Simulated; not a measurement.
# SnBr3: one candidate of a structure search, part 2 of 2

Aim: relax a trial structure of SnBr3 and see where it ends.

DFT PBE, scalar-relativistic, plane waves, PAW.

## Step 5: Relaxation on the finer mesh

The end of the coarse run is made exact in the group found at a tolerance of 0.06 Å and reduced to its primitive cell.

input.yaml

```yaml
crystal:
  lattice:
    - [-2.2434509324, 2.2434509324, 5.6234573918]
    - [2.2434509324, -2.2434509324, 5.6234573918]
    - [2.2434509324, 2.2434509324, -5.6234573918]
  atoms:
    - { symbol: Sn, position: [0.0, 0.0, 0.0] }
    - { symbol: Br, position: [0.75, 0.25, 0.5] }
    - { symbol: Br, position: [0.25, 0.75, 0.5] }
    - { symbol: Br, position: [0.5, 0.5, 0.0] }
basis:
  ecutwfc: 420
kpoints:
  mp_grid: { grid: [14, 14, 14] }
hamiltonian:
  xc: pbe
scf:
  occupations: { method: gaussian, width: 0.1 }
output:
  forces: true
  stress: true
  eigenvalues: true
  write_density: true
  write_potential: true
  elf: true
  volumetric_format: npy
relax:
  adjacent_minimum: "off"
  f_tol: 0.01
  max_steps: 80
  cell: { stress_tol: 0.05 }
```

Command:

```
$ dft run input.yaml --threads 1 --pin off --max-ram 2560MiB --backend cpu --events-out ev --progress --plain --runs-dir out
```

Log:

```text
Warning: RAYON_NUM_THREADS=1 ignored (pool sized by the plan → 1); use --threads N
Engine: dft, aarch64-unknown-linux-gnu
Pseudopotentials: kind: paw
Pseudopotential: Sn, paw, valence charge 14, recommended cutoff 420 eV (normal), Sn.paw
Pseudopotential: Br, paw, valence charge 7, recommended cutoff 420 eV (normal), Br.paw
Functional definition: PBE
  parameter kappa = 0.804
  parameter beta = 0.06672455060314922
  exchange = pbe_x(kappa = kappa, mu = beta*pi^2/3)
  correlation = pbe_c(beta = beta)
Crystal: 4 atoms, lattice volume = 113.213 Å³
Basis set: ecut = 420 eV, 2219 PW (Γ), exchange–correlation on 90×90×90 points (8 copies of the dense FFT grid, shifted against one another)
Bands: 22, of which v1, the nominal top of the filled ones, is band 18 counted from 1 (17 counted from 0)
Symmetry: 16 space group operations
Space group: I4/mmm (ITA 139), of the structure as read, at distance tolerance 4.8e-5 Å
k-points: 244 of 2744
Non-local potential: Sn, projectors of the file, l = 0: 2, l = 1: 2, l = 2: 2, l = 3: 2
Non-local potential: Br, projectors of the file, l = 0: 2, l = 1: 2, l = 2: 2
PAW form: soft (Blöchl's): semilocal exchange-correlation on the pseudo side does not see the compensation charge
PAW one-centre angular grid: Sn, 590 points (default); XC on 64 Gauss nodes
PAW one-centre angular grid: Br, 110 points (default); XC on 64 Gauss nodes
Initial density: superposition of atomic densities (neutral atoms: chi_scale 0, normalization atom), corrected by the library's trained network
Initial wavefunctions: pseudopotential atomic-orbital guess
Functional: x = pbe(κ = 0.804, μ = 0.2195149727645171), c = pbe(β = 0.06672455060314922)
SCF iter   1: F=—  HF=-14374.575966 eV  |F-HF|=—  |Δ(HF+E_count)|=         —  Δρ=2.17e-3  dr2=1.20e-2  ethr=1.77e-3  ⟨swp⟩=7.5  Hψ=28574  notcnv=0
preconditioner: auto → Kerker (q_TF=auto, 2.243 Å⁻¹)  [metal: Δε(μ)=0.006 eV  Ē_g=8.749 eV  σ=0.100 eV  W_gap=0.04  n_scr=24 (ndim 8)  ℏωp=17.4 eV  f_vac=0.000  D(μ)=2.68/eV (n_scr^D=14)]
SCF iter   2: F=—  HF=-14374.572249 eV  |F-HF|=—  |Δ(HF+E_count)|=   3.72e-3  Δρ=1.12e-3  dr2=3.82e-3  ethr=3.43e-5  ⟨swp⟩=2.2  Hψ=9233  notcnv=0
SCF iter   3: F=—  HF=-14374.571336 eV  |F-HF|=—  |Δ(HF+E_count)|=   9.13e-4  Δρ=3.23e-4  dr2=2.42e-4  ethr=1.09e-5  ⟨swp⟩=2.2  Hψ=7553  notcnv=0
SCF iter   4: F=—  HF=-14374.571282 eV  |F-HF|=—  |Δ(HF+E_count)|=   5.39e-5  Δρ=1.46e-4  dr2=5.69e-5  ethr=6.90e-7  ⟨swp⟩=2.3  Hψ=8624  notcnv=0
SCF iter   5: F=—  HF=-14374.571306 eV  |F-HF|=—  |Δ(HF+E_count)|=   2.39e-5  Δρ=5.95e-5  dr2=1.03e-5  ethr=1.63e-7  ⟨swp⟩=2.2  Hψ=9246  notcnv=0
SCF iter   6: F=—  HF=-14374.571306 eV  |F-HF|=—  |Δ(HF+E_count)|=   9.39e-8  Δρ=1.79e-5  dr2=1.15e-6  ethr=2.93e-8  ⟨swp⟩=2.2  Hψ=8144  notcnv=0
SCF iter   7: F=—  HF=-14374.571306 eV  |F-HF|=—  |Δ(HF+E_count)|=   1.01e-7  Δρ=5.88e-6  dr2=1.13e-7  ethr=3.27e-9  ⟨swp⟩=2.2  Hψ=7893  notcnv=0
SCF iter   8: F=-14374.571306 eV  HF=-14374.571306 eV  |F-HF|=2.37e-9  |Δ(HF+E_count)|=   1.46e-9  Δρ=1.83e-6  dr2=6.05e-9  ethr=2.86e-10  ⟨swp⟩=11.0  Hψ=39724  notcnv=0
SCF 1 converged in 8 iterations: F = -14374.571306 eV  dr2 = 6.05e-9
relax step   1: F+E_penalty+E_count = -14374.57130587 eV  Δ(F+E_penalty+E_count) = +0.000e0 eV  max|allowed force component| = 2.255e-17 eV/Å  Δτ_max = 0.0000 Å  P = -0.259 GPa  Ω = 113.213 Å³  (8 SCF iters, dr2 threshold 1.00e-7 eV, accepted)
Crystal: 4 atoms, lattice volume = 112.443 Å³
Initial density: handed on by an earlier stage of this run
Initial wavefunctions: those handed on with the density
iter 1 solved again at ethr=9.30e-7 eV; its pass at ethr=3.10e-3 eV (dr2=3.25e-4 eV) is discarded
SCF iter   1: F=—  HF=-14374.572148 eV  |F-HF|=—  |Δ(HF+E_count)|=         —  Δρ=2.12e-4  dr2=2.08e-4  ethr=9.30e-7  ⟨swp⟩=2.4  Hψ=31506  notcnv=0
preconditioner: auto → Kerker (q_TF=auto, 2.246 Å⁻¹)  [metal: Δε(μ)=0.006 eV  Ē_g=8.752 eV  σ=0.100 eV  W_gap=0.03  n_scr=24 (ndim 8)  ℏωp=17.5 eV  f_vac=0.000  D(μ)=2.66/eV (n_scr^D=14)]
SCF iter   2: F=—  HF=-14374.572107 eV  |F-HF|=—  |Δ(HF+E_count)|=   4.11e-5  Δρ=1.41e-4  dr2=9.72e-5  ethr=5.94e-7  ⟨swp⟩=1.0  Hψ=5368  notcnv=0
SCF iter   3: F=—  HF=-14374.572110 eV  |F-HF|=—  |Δ(HF+E_count)|=   2.99e-6  Δρ=4.14e-5  dr2=7.48e-6  ethr=2.78e-7  ⟨swp⟩=2.4  Hψ=7099  notcnv=0
SCF iter   4: F=—  HF=-14374.572108 eV  |F-HF|=—  |Δ(HF+E_count)|=   2.20e-6  Δρ=1.72e-5  dr2=1.06e-6  ethr=2.14e-8  ⟨swp⟩=2.9  Hψ=10604  notcnv=0
SCF iter   5: F=-14374.572108 eV  HF=-14374.572108 eV  |F-HF|=4.45e-8  |Δ(HF+E_count)|=   1.30e-7  Δρ=6.55e-6  dr2=1.57e-7  ethr=5.71e-10  ⟨swp⟩=12.3  Hψ=45666  notcnv=0
SCF 2 converged in 5 iterations: F = -14374.572108 eV  dr2 = 1.57e-7
relax step   2: F+E_penalty+E_count = -14374.57210785 eV  Δ(F+E_penalty+E_count) = -8.020e-4 eV  max|allowed force component| = 3.469e-18 eV/Å  Δτ_max = 0.0000 Å  P = -0.034 GPa  Ω = 112.443 Å³  energy of the carried Pulay correction = +8.146e-5 eV  (5 SCF iters, dr2 threshold 2.00e-7 eV, accepted)
Crystal: 4 atoms, lattice volume = 112.270 Å³
Basis set: ecut = 420 eV, 2187 PW (Γ), exchange–correlation on 90×90×90 points (8 copies of the dense FFT grid, shifted against one another)
iter 1 solved again at ethr=1.40e-7 eV; its pass at ethr=3.10e-3 eV (dr2=4.91e-5 eV) is discarded
SCF iter   1: F=—  HF=-14374.572176 eV  |F-HF|=—  |Δ(HF+E_count)|=         —  Δρ=9.26e-5  dr2=3.83e-5  ethr=1.40e-7  ⟨swp⟩=3.0  Hψ=34250  notcnv=0
preconditioner: auto → Kerker (q_TF=auto, 2.247 Å⁻¹)  [metal: Δε(μ)=0.005 eV  Ē_g=8.764 eV  σ=0.100 eV  W_gap=0.03  n_scr=24 (ndim 8)  ℏωp=17.5 eV  f_vac=0.000  D(μ)=2.66/eV (n_scr^D=14)]
SCF iter   2: F=—  HF=-14374.572172 eV  |F-HF|=—  |Δ(HF+E_count)|=   4.61e-6  Δρ=5.74e-5  dr2=1.85e-5  ethr=1.09e-7  ⟨swp⟩=1.0  Hψ=5368  notcnv=0
SCF iter   3: F=—  HF=-14374.572203 eV  |F-HF|=—  |Δ(HF+E_count)|=   3.13e-5  Δρ=2.18e-5  dr2=1.86e-6  ethr=5.29e-8  ⟨swp⟩=2.2  Hψ=6791  notcnv=0
SCF iter   4: F=—  HF=-14374.572202 eV  |F-HF|=—  |Δ(HF+E_count)|=   5.10e-7  Δρ=6.92e-6  dr2=1.44e-7  ethr=5.30e-9  ⟨swp⟩=2.5  Hψ=8371  notcnv=0
SCF iter   5: F=-14374.572202 eV  HF=-14374.572202 eV  |F-HF|=8.73e-11  |Δ(HF+E_count)|=   1.38e-8  Δρ=2.74e-6  dr2=1.65e-8  ethr=7.75e-11  ⟨swp⟩=10.0  Hψ=38093  notcnv=0
SCF 3 converged in 5 iterations: F = -14374.572202 eV  dr2 = 1.65e-8
relax step   3: F+E_penalty+E_count = -14374.57220237 eV  Δ(F+E_penalty+E_count) = -9.452e-5 eV  max|allowed force component| = 3.816e-17 eV/Å  Δτ_max = 0.0000 Å  P = +0.003 GPa  Ω = 112.270 Å³  energy of the carried Pulay correction = +9.901e-5 eV  (5 SCF iters, dr2 threshold 2.71e-8 eV, accepted)
Initial wavefunctions: pseudopotential atomic-orbital guess (no wavefunctions were taken with the density)
iter 1 solved again at ethr=1.27e-7 eV; its pass at ethr=3.10e-3 eV (dr2=4.46e-5 eV) is discarded
SCF iter   1: F=—  HF=-14374.572061 eV  |F-HF|=—  |Δ(HF+E_count)|=         —  Δρ=7.02e-6  dr2=2.36e-8  ethr=1.27e-7  ⟨swp⟩=4.7  Hψ=48301  notcnv=0
preconditioner: auto → Kerker (q_TF=auto, 2.247 Å⁻¹)  [metal: Δε(μ)=0.005 eV  Ē_g=8.767 eV  σ=0.100 eV  W_gap=0.03  n_scr=24 (ndim 8)  ℏωp=17.5 eV  f_vac=0.000  D(μ)=2.66/eV (n_scr^D=14)]
SCF iter   2: F=—  HF=-14374.572102 eV  |F-HF|=—  |Δ(HF+E_count)|=   4.08e-5  Δρ=3.62e-6  dr2=1.21e-8  ethr=6.75e-11  ⟨swp⟩=2.9  Hψ=11088  notcnv=0
SCF iter   3: F=—  HF=-14374.572102 eV  |F-HF|=—  |Δ(HF+E_count)|=   7.08e-9  Δρ=1.16e-6  dr2=3.83e-9  ethr=3.47e-11  ⟨swp⟩=2.3  Hψ=9659  notcnv=0
SCF iter   4: F=—  HF=-14374.572102 eV  |F-HF|=—  |Δ(HF+E_count)|=  4.27e-10  Δρ=4.63e-7  dr2=5.87e-10  ethr=1.10e-11  ⟨swp⟩=2.3  Hψ=7505  notcnv=0
SCF iter   5: F=—  HF=-14374.572102 eV  |F-HF|=—  |Δ(HF+E_count)|=  1.27e-11  Δρ=1.16e-7  dr2=6.64e-11  ethr=1.68e-12  ⟨swp⟩=2.1  Hψ=7650  notcnv=0
SCF iter   6: F=-14374.572102 eV  HF=-14374.572102 eV  |F-HF|=1.82e-12  |Δ(HF+E_count)|=  2.00e-11  Δρ=4.55e-8  dr2=3.50e-12  ethr=1.00e-12  ⟨swp⟩=8.0  Hψ=28675  notcnv=0
SCF 4 converged in 6 iterations: F = -14374.572102 eV  dr2 = 3.50e-12
relax step   4: F+E_penalty+E_count = -14374.57210194 eV  Δ(F+E_penalty+E_count) = +1.004e-4 eV  max|allowed force component| = 1.735e-17 eV/Å  Δτ_max = 0.0000 Å  P = +0.003 GPa  Ω = 112.270 Å³  stress off target by 2.06e-2 GPa  SCF on the basis re-selected at this cell (its energy is not comparable with the rows above)  (6 SCF iters)
basis re-selected at this cell: Δ(F+E_penalty+E_count) = +1.004e-4 eV, ΔP = +0.001 GPa vs the last step (what re-selecting the basis moved, of the pressure what is left beyond the Pulay correction that the steps carried, after the strain that the cell walked since its last selection, with what the two solves' SCF thresholds leave and, on support functions, any second-order correction that the steps lacked; it is no measure of the basis error at this ecutwfc). This SCF's stress stands 2.06e-2 GPa from its target on what of the cell is left free (relax.cell.stress_tol is 5.00e-2 GPa) and its largest allowed force component is 1.73e-17 eV/Å (relax.f_tol is 1.00e-2 eV/Å): within both
SCF converged after 6 iterations
Free energy (F): -14374.572102 eV
Harris-Foulkes:  -14374.572102 eV  (|F-HF|=1.82e-12)
Internal energy: -14374.558796 eV  (E = F + TS)
E sigma→0 (E₀):  -14374.565449 eV
Entropy (-TS):   -0.013306 eV (-3.326 meV/atom)
Fermi energy:    5.705492 eV
--- Per-component energies (eV) ---
  E_band       = -163.109778
  E_kinetic    = 579.908403
  E_local      = -1614.768710  (includes V_loc(G=0)·N_el)
  E_nonlocal   = 177.484303
  E_hartree    = 739.513236
  E_xc         = -1173.253625
  E_vxc        = -402.658650  (∫ρ·V_xc dr)
  E_paw        = -10871.563210  (= ΣΔE_a)
  E_vpaw       = -382.101573  (= ΣTr[D̂ρ^β])
  E_aug_tail   = -0.000001  (compensation charges beyond the density's cutoff)
  E_ewald      = -2211.879193
  E_smearing   = -0.013306  (= −TS)
  E_closure    = -0.000000  (closes the sum)
  Σ components = -14374.572102   (vs F -14374.572102, Δ=0.00e0)
--- Forces (eV/Å), atoms counted from 1 ---
  atom   1  Sn    -0.00000000    -0.00000000    -0.00000000
  atom   2  Br    -0.00000000     0.00000000     0.00000000
  atom   3  Br     0.00000000     0.00000000    -0.00000000
  atom   4  Br     0.00000000     0.00000000    -0.00000000
  max |Σ_I F_I| component: 2.78e-17 eV/Å
--- Stress (GPa, compression-positive) ---
        0.014926       0.000000      -0.000000
        0.000000       0.014926       0.000000
       -0.000000       0.000000      -0.020646
  P = ⅓ Tr σ = 0.0031 GPa (0.031 kbar)
--- Band table (eV; the first three rows and the last of 244) ---
  k-point 0: bands = ["-16.5720", "-16.5584", "-16.5584", "-16.5502", "-16.5402", "-9.5451", "-8.5587", "-7.6819", "-0.5330", "1.1224", "2.3302", "2.3302", "2.4653", "2.4653", "4.0932", "4.8753", "5.6533", "5.6533", "8.2455", "9.2310", "9.2310", "11.7785"]
  k-point 1: bands = ["-16.5716", "-16.5585", "-16.5585", "-16.5497", "-16.5405", "-9.5099", "-8.5511", "-7.7243", "-0.6520", "1.1824", "2.2359", "2.3270", "2.4844", "2.7194", "4.1700", "4.8988", "5.3351", "5.6844", "8.2648", "8.6914", "9.2631", "11.9074"]
  k-point 2: bands = ["-16.5707", "-16.5588", "-16.5587", "-16.5484", "-16.5415", "-9.4086", "-8.5303", "-7.8392", "-0.8890", "1.3584", "2.0003", "2.0060", "2.9281", "3.2603", "4.3189", "4.6308", "4.9301", "5.7705", "7.6181", "8.2832", "9.3448", "12.3223"]
  k-point 243: bands = ["-16.5717", "-16.5583", "-16.5583", "-16.5503", "-16.5402", "-9.2358", "-8.9343", "-7.6848", "-1.0258", "1.7101", "1.7101", "3.2675", "3.2675", "3.3593", "3.6507", "4.2975", "5.7216", "5.7216", "7.3036", "9.2617", "9.2617", "10.4146"]
--- Relaxed structure (3 steps of the walk, 3 accepted, 1 SCFs on fresh bases) ---
  F+E_penalty+E_count = -14374.57210194 eV   max|allowed force component| = 1.735e-17 eV/Å   (the final SCF, on the basis selected at the relaxed cell)
  cell:  # Å, volume = 112.2705 Å³
    - [-2.238890812837016, 2.238890812837016, 5.599378606109302]
    - [2.238890812837016, -2.238890812837016, 5.599378606109302]
    - [2.238890812837016, 2.238890812837016, -5.599378606109302]
  atoms:
    - { symbol: Sn, position: [6.83879127489429e-36, 5.378623831399806e-35, 5.901964770630188e-35] }
    - { symbol: Br, position: [0.75, 0.25, 0.49999999999999994] }
    - { symbol: Br, position: [0.25, 0.75, 0.49999999999999994] }
    - { symbol: Br, position: [0.5, 0.5, 7.89189140645461e-35] }
```

Wall time 4.7 min (1 thread of Arm Neoverse N1, shared host); peak memory 0.77 GiB.

The steps of the relaxation:

```
step  E - E(step 1) (eV/cell)  largest force component (eV/Å)  pressure (GPa)  volume (Å³)
   1                   0.0000                          0.0000           -0.26       113.21
   2                  -0.0008                          0.0000           -0.03       112.44
   3                  -0.0009                          0.0000            0.00       112.27
   4                  -0.0008                          0.0000            0.00       112.27
```

Step 1 is the start. Step 4 repeats the geometry before it on a plane-wave basis chosen anew for that cell, so its energy need not be comparable with the rows above.

Lengths and angles in the start's conventional setting:

|  | before | after | change |
| --- | --- | --- | --- |
| a (Å) | 4.487 | 4.478 | -0.2 % |
| b (Å) | 4.487 | 4.478 | -0.2 % |
| c (Å) | 11.247 | 11.199 | -0.4 % |
| volume (Å³/atom) | 28.30 | 28.07 | -0.8 % |
| shortest distance (Å) | 3.173 | 3.166 | -0.2 % |
| space group (0.01 Å) | I4/mmm | I4/mmm | same |

The run keeps the 16 symmetry operations of the start, so it could not have lowered the symmetry.

The maps below are laid out on this run's own conventional cell (a, b, c = 4.478, 4.478, 11.199 Å).

Density in a lattice plane of the grid's cell (edges 4.48 and 11.20 Å, at 0.000 of the third edge), which holds Sn and Br.

Ten even steps from ' ' (0.02 e/Å³) to '@' (16.42 e/Å³):
```
::..              ..
                    
                    
                    
                    
                    
                    
                    
                    
                    
                    
                    
                    
                    
                    
                    
                    
                    
::..              ..
@@==              ==
```
Columns run along the first of these edges and rows up along the second, over one cell in 10 and 20 even steps from the bottom left corner. Atoms in the plane (fractional): Sn at (0.00, 0.00), Br at (0.50, 0.75), Br at (0.50, 0.25), Br at (0.00, 0.50).

ELF in the same plane.

Values, 12 rows by 6 columns:
```
0.37 0.31 0.08 0.07 0.08 0.31
0.05 0.14 0.79 0.89 0.79 0.14
0.02 0.36 0.81 0.01 0.81 0.36
0.05 0.06 0.71 0.89 0.71 0.05
0.91 0.75 0.08 0.07 0.08 0.76
0.04 0.78 0.43 0.03 0.43 0.78
0.91 0.76 0.08 0.07 0.08 0.75
0.05 0.05 0.71 0.89 0.71 0.06
0.02 0.36 0.81 0.01 0.81 0.36
0.05 0.14 0.79 0.89 0.79 0.14
0.37 0.31 0.08 0.07 0.08 0.31
0.02 0.30 0.20 0.03 0.20 0.30
```
Columns run along the first of these edges and rows up along the second, over one cell in 6 and 12 even steps from the bottom left corner. Atoms in the plane (fractional): Sn at (0.00, 0.00), Br at (0.50, 0.75), Br at (0.50, 0.25), Br at (0.00, 0.50).

Both are smooth fields of the valence electrons: close to the nuclei they are not physical.

Outside the cores ELF peaks at 0.92 beside Br, off the lines to its neighbours, 0.8 Å from Br; 0.90 in the shell around Br, 0.9 Å from Br.

## Step 6: Outcome

What follows sums up all 2 parts. Changes of volume or cell count from the first structure of part 1.

| quantity | value |
| --- | --- |
| symmetry at the end (tolerance 0.05 Å) | space group I4/mmm (No. 139) |
| conventional cell | a = 4.478 Å, b = 4.478 Å, c = 11.199 Å, α = 90.00°, β = 90.00°, γ = 90.00° |
| volume | 28.07 Å³/atom |
| energy over the elements, grey Sn | -0.20 eV/atom |
| gap on the mesh | none (metal) |

The space group I4/mmm (No. 139) is kept, and the volume per atom shrinks by 35.7 % from the first guess. It lies below the elements, which doesn't yet make it stable: competing phases were not computed in this session. No finished test with a distortion of lower symmetry is shown, so the end may be a saddle point. Spin polarisation is off in the runs that give these values; a magnetic solution could lie lower.
